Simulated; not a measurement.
**C₄H₈Si: reading failed and doubtful runs**

3 inputs were typed for C₄H₈Si. Each is run as it stands; the log then has to tell whether the result can be used.

Program: an electronic-structure code, Gaussian basis. Level of theory: the settings change from run to run. These are calculated values, not measurements.

### 1 The relaxed structure

The geometry comes from an earlier relaxation with PBE0-D4 in a triple-zeta def2 set; it is a stationary point, not always the lowest conformer.

SMILES `C=CC1C[SiH2]1`, 13 atoms, charge 0, spin multiplicity 1.

Atoms are counted from 1 here; the program's logs count them from 0.

Bond lengths: C1–C2 1.330 Å, C1–H6 1.083 Å, C1–H7 1.084 Å, C2–C3 1.470 Å, C2–H8 1.088 Å, C3–C4 1.534 Å, C3–Si5 1.871 Å, C3–H9 1.088 Å, C4–Si5 1.846 Å, C4–H10 1.084 Å, C4–H11 1.085 Å, Si5–H12 1.479 Å, Si5–H13 1.476 Å. Angles: C2–C1–H6 120.8°, C2–C1–H7 122.5°, H6–C1–H7 116.7°, C1–C2–C3 127.2°, C1–C2–H8 118.3°, C3–C2–H8 114.5°, C2–C3–C4 120.9°, C2–C3–Si5 119.3°, C2–C3–H9 114.1°, C4–C3–Si5 64.8°, C4–C3–H9 114.6°, Si5–C3–H9 114.5°, C3–C4–Si5 66.5°, C3–C4–H10 116.7°, C3–C4–H11 115.5°, Si5–C4–H10 119.3°, Si5–C4–H11 118.7°, H10–C4–H11 112.6° and more.

### 2 Attempt 1

Input file in.yaml:

```yaml
crystal:
  periodic: [false, false, false]
  atoms:
    - {symbol: C, position_ang: [-1.671742, 0.966225, -0.532924]}
    - {symbol: C, position_ang: [-1.315455, -0.115356, 0.154855]}
    - {symbol: C, position_ang: [-0.017598, -0.804114, 0.118094]}
    - {symbol: C, position_ang: [1.120151, -0.293677, -0.775590]}
    - {symbol: Si, position_ang: [1.439335, -0.061740, 1.027592]}
    - {symbol: H, position_ang: [-2.651456, 1.408421, -0.401981]}
    - {symbol: H, position_ang: [-1.011530, 1.447140, -1.245827]}
    - {symbol: H, position_ang: [-2.033620, -0.544302, 0.850690]}
    - {symbol: H, position_ang: [-0.088250, -1.887223, 0.187921]}
    - {symbol: H, position_ang: [0.903532, 0.571692, -1.392312]}
    - {symbol: H, position_ang: [1.674144, -1.058548, -1.309392]}
    - {symbol: H, position_ang: [2.413221, -0.940259, 1.711301]}
    - {symbol: H, position_ang: [1.259670, 1.276941, 1.622473]}
basis:
  gaussian: {orbitals: aug-pcseg-2, final_grid: {core_spheres: 1, valence_spheres: 1, degree: 5}}
hamiltonian: {xc: {name: r2SCAN}}
output: {forces: true}
```

On the command line:

```sh
dft run in.yaml --threads 4 --pin off --events-out ev --progress --plain --max-ram 10444MiB
```

The log of the run, cut to the lines that bear on the results:

```text
Functional definition: r2SCAN
  name "r2SCAN"
  cite "Furness, Kaplan, Ning, Perdew & Sun, J. Phys. Chem. Lett. 11, 8208 (2020) doi:10.1021/acs.jpclett.0c02405"
  cite "Furness, Kaplan, Ning, Perdew & Sun, J. Phys. Chem. Lett. 11, 9248 (2020) doi:10.1021/acs.jpclett.0c03077"
  parent r2scan
[...]
1634 factors; their error is unknown
[...]
a density is far from that of the atoms, so the factors are made again for it
3545 factors; integrals over basis functions are off by at most 7.8e-4 eV
[...]
mean field -12138.63009076 eV, -446.0864279764 hartree, gradient 2.1e-5 eV, S^2 0.000000; 0 other end points of the search recorded, 0 dependent functions left out
[...]
reference -12138.63009365 eV, -446.0864280825 hartree; 23, 23 occupied and 395, 395 virtual orbitals, 3545 factors
Total energy: -12138.63009365 eV, -446.0864280825 hartree
Atom 0 at    -1.671742     0.966225    -0.532924 Å, force   -51.130730    52.710052    17.671215 eV/Å
Atom 1 at    -1.315455    -0.115356     0.154855 Å, force   -65.941826    27.227890    -0.757348 eV/Å
Atom 2 at    -0.017598    -0.804114     0.118094 Å, force    36.647642   -19.673166     1.018640 eV/Å
Atom 3 at     1.120151    -0.293677    -0.775590 Å, force    31.638562   -27.291601   -29.755127 eV/Å
Atom 4 at     1.439335    -0.061740     1.027592 Å, force    26.271473    -9.014642    -0.658635 eV/Å
Atom 5 at    -2.651456     1.408421    -0.401981 Å, force     9.927879    -5.537213    -7.799089 eV/Å
Atom 6 at    -1.011530     1.447140    -1.245827 Å, force   -13.431991   -51.703655    27.914505 eV/Å
Atom 7 at    -2.033620    -0.544302     0.850690 Å, force    12.874870     7.363321    -8.981062 eV/Å
Atom 8 at    -0.088250    -1.887223     0.187921 Å, force     0.378008    10.127003    -2.832062 eV/Å
Atom 9 at     0.903532     0.571692    -1.392312 Å, force    36.391798     7.332576    -1.742337 eV/Å
Atom 10 at     1.674144    -1.058548    -1.309392 Å, force    -1.294621     7.647073     9.148323 eV/Å
Atom 11 at     2.413221    -0.940259     1.711301 Å, force    -5.835539     5.905412     3.532621 eV/Å
Atom 12 at     1.259670     1.276941     1.622473 Å, force   -16.495525    -5.093048    -6.759645 eV/Å
Dipole moment:     0.508230    -0.400910    -0.171439 e Å
```

Run time: 47 s. Hardware: 4 threads of Arm Neoverse V1, shared host; peak memory 2.5 GiB.

What is wrong: The run converged, but a converged run isn't a right one. The integration grid is far too coarse. Its energy carries the error of the grid. Cure: drop final_grid and take the default grid.

### 3 Attempt 2

Input file in.yaml:

```yaml
crystal:
  periodic: [false, false, false]
  atoms:
    - {symbol: C, position_ang: [-1.700211, 0.961164, -0.652735]}
    - {symbol: C, position_ang: [-1.245399, -0.241735, 0.159521]}
    - {symbol: C, position_ang: [-0.106270, -0.814992, 0.185267]}
    - {symbol: C, position_ang: [0.981745, -0.363015, -0.676588]}
    - {symbol: Si, position_ang: [1.450441, -0.055690, 1.090473]}
    - {symbol: H, position_ang: [-2.563399, 1.502162, -0.448000]}
    - {symbol: H, position_ang: [-1.036490, 1.519700, -1.283565]}
    - {symbol: H, position_ang: [-1.995907, -0.661023, 0.759517]}
    - {symbol: H, position_ang: [-0.025511, -1.798160, 0.197240]}
    - {symbol: H, position_ang: [0.905585, 0.729468, -1.292107]}
    - {symbol: H, position_ang: [1.616280, -1.024517, -1.247795]}
    - {symbol: H, position_ang: [2.626744, -1.076781, 1.725035]}
    - {symbol: H, position_ang: [1.359509, 1.180269, 1.648936]}
basis:
  gaussian: {orbitals: def2-mTZVPP, point_charges: [{charge: 1.00, position_ang: [5.903, 0.765, 0.541]}]}
hamiltonian: {xc: {name: wB97X-D}}
output: {forces: true}
```

Launched as before.

The log of the run:

```text
Error: YAML parse error: error: line 19 column 19: hamiltonian.xc: no functional is named "wB97X-D"; the names, which are not case-sensitive, are SVWN5, SPW92, PBE, PBE0, PBEsol, revPBE, revPBE0, RPBE, rPW86-PBE, HSE06, wPBEh, LC-wPBE, HISS, HF, BLYP, B3LYP, B3LYP5, BHLYP, CAM-B3LYP, r2SCAN, r2SCANh, r2SCAN0, r2SCAN50, B97, wB97, wB97X, wB97X-V, B97M-V, wB97M-V, B2PLYP, B2GP-PLYP, PBE0-DH, PBE-QIDH
  --> <input>:19:19
   |
17 | basis:
18 |   gaussian: {orbitals: def2-mTZVPP, point_charges: [{charge: 1.00, position_ang: [5…
19 | hamiltonian: {xc: {name: wB97X-D}}
   |                   ^ hamiltonian.xc: no functional is named "wB97X-D"; the names, which are not case-sensitive, are SVWN5, SPW92, PBE, PBE0, PBEsol, revPBE, revPBE0, RPBE, rPW86-PBE, HSE06, wPBEh, LC-wPBE, HISS, HF, BLYP, B3LYP, B3LYP5, BHLYP, CAM-B3LYP, r2SCAN, r2SCANh, r2SCAN0, r2SCAN50, B97, wB97, wB97X, wB97X-V, B97M-V, wB97M-V, B2PLYP, B2GP-PLYP, PBE0-DH, PBE-QIDH
20 | output: {forces: true}
   |
```

Wall time 0.05 s (4 threads of Arm Neoverse V1, shared host).

What is wrong: The program refused the input. The method's name isn't one that the program takes here. Its coordinates are also moved off the relaxed structure (shortest distance 0.99 Å, against 1.08 Å), and have to be restored too. Fix: name a functional that the program knows, and remove the point charge.

### 4 Attempt 3

Input file in.yaml:

```yaml
crystal:
  periodic: [false, false, false]
  atoms:
    - {symbol: C, position_ang: [-1.712805, 1.039771, -0.317832]}
    - {symbol: C, position_ang: [-1.344294, -0.153480, 0.084971]}
    - {symbol: C, position_ang: [-0.097615, -0.711229, 0.033393]}
    - {symbol: C, position_ang: [1.177881, -0.329113, -0.704495]}
    - {symbol: Si, position_ang: [1.512634, 0.017988, 1.007129]}
    - {symbol: H, position_ang: [-2.594850, 1.459969, -0.548463]}
    - {symbol: H, position_ang: [-0.918888, 1.489468, -1.275675]}
    - {symbol: H, position_ang: [-1.981190, -0.365621, 0.729667]}
    - {symbol: H, position_ang: [0.069903, -1.860126, 0.176809]}
    - {symbol: H, position_ang: [0.994994, 0.506565, -1.517329]}
    - {symbol: H, position_ang: [1.631763, -1.074177, -1.408458]}
    - {symbol: H, position_ang: [2.505980, -0.797677, 1.713655]}
    - {symbol: H, position_ang: [1.078271, 1.106710, 1.584961]}
basis:
  gaussian: {orbitals: def2-SVP}
total_charge: -1
magnetization: {spin_polarized: true, initial_magnetization: 1}
hamiltonian: {xc: {name: SVWN5}}
relax: {f_tol: 0.0001, max_steps: 3}
output: {forces: true}
```

Same command.

The log of the run:

```text
Functional definition: SVWN5
  name "SVWN5"
  cite "Dirac, Proc. Camb. Phil. Soc. 26, 376 (1930) doi:10.1017/S0305004100016108"
  cite "Slater, Phys. Rev. 81, 385 (1951) doi:10.1103/PhysRev.81.385"
  cite "Vosko, Wilk & Nusair, Can. J. Phys. 58, 1200 (1980) doi:10.1139/p80-159"
  exchange = slater_x
  correlation = vwn5_c
1292 factors; their error is unknown
mean field evaluation 1: about -12060.1883 eV, gradient 4.6e1 eV
mean field evaluation 2: about -11966.0556 eV, gradient 1.2e2 eV
mean field evaluation 4: about -12069.4553 eV, gradient 2.2e1 eV
mean field evaluation 8: about -12072.7700 eV, gradient 4.0e-1 eV
mean field evaluation 16: about -12072.6959 eV, gradient 8.8e-4 eV
mean field -12072.69593880 eV, -443.6633925838 hartree, gradient 2.7e-5 eV, S^2 0.752055; 1 other end points of the search recorded, 0 dependent functions left out
the calculation of the forces begins
reference -12072.69597382 eV, -443.6633938707 hartree; 24, 23 occupied and 90, 91 virtual orbitals, 1292 factors
relax step   1: F+E_penalty+E_count = -12072.69593880 eV  Δ(F+E_penalty+E_count) = +0.000e0 eV  max|allowed force component| = 6.876e0 eV/Å  Δτ_max = 0.0000 Å  (49 SCF iters, accepted)
these checks for a lower state are left out or cut short: starts, cluster_reference, orbital_swaps, neighbouring_geometries, increment
1292 factors; their error is unknown
mean field evaluation 32: about -12075.2609 eV, gradient 1.5e-4 eV
mean field -12075.26084927 eV, -443.7576513049 hartree, gradient 2.3e-5 eV, S^2 0.752016; 0 other end points of the search recorded, 0 dependent functions left out
the calculation of the forces begins
reference -12075.26088416 eV, -443.7576525871 hartree; 24, 23 occupied and 90, 91 virtual orbitals, 1292 factors
relax step   2: F+E_penalty+E_count = -12075.26084927 eV  Δ(F+E_penalty+E_count) = -2.565e0 eV  max|allowed force component| = 2.593e0 eV/Å  Δτ_max = 0.1502 Å  (39 SCF iters, accepted)
these checks for a lower state are left out or cut short: starts, cluster_reference, orbital_swaps, neighbouring_geometries, increment
1292 factors; their error is unknown
mean field -12075.72617717 eV, -443.7747517899 hartree, gradient 2.3e-5 eV, S^2 0.751947; 0 other end points of the search recorded, 0 dependent functions left out
the calculation of the forces begins
reference -12075.72621211 eV, -443.7747530740 hartree; 24, 23 occupied and 90, 91 virtual orbitals, 1292 factors
relax step   3: F+E_penalty+E_count = -12075.72617717 eV  Δ(F+E_penalty+E_count) = -4.653e-1 eV  max|allowed force component| = 1.099e0 eV/Å  Δτ_max = 0.1970 Å  (38 SCF iters, accepted)
Error: geometry relaxation did not converge after 3 steps: max|allowed force component| = 1.10e0 eV/Å (threshold 1.0e-4). Raise `relax.max_steps` over both its present limit and 3, loosen `relax.f_tol`, or start from a geometry closer to equilibrium. Where this run's directory can be resumed (`checkpoint.write`), a resume goes on for up to `relax.max_steps` more
```

Run time: 3.5 s. Hardware: 4 threads of Arm Neoverse V1, shared host.

Diagnosis: It stopped unconverged. The relaxation is allowed too few steps for its threshold. The start was also shaken off the relaxed geometry, so there is far to go. It also asks for charge -1 and multiplicity 2, another species or state than the molecule above. Cure: raise relax.max_steps, and set charge and spin to those of the species named.

### 5 How the tries ended

```tsv
attempt	level	ended	cause	time
1	r2SCAN/aug-pcseg-2	converged	the integration grid is far too coarse	47 s
2	wB97X-D/def2-mTZVPP	refused	the method's name isn't one that the program takes here	0.05 s
3	SVWN5/def2-SVP	not converged	the relaxation is allowed too few steps for its threshold	3.5 s
```

**Reading.** 1 converged, 1 refused, 1 not converged. A refusal costs next to no computing time. The dangerous case is the input that converges on a wrong geometry, charge, spin, basis or grid: often only a look at the input shows it.
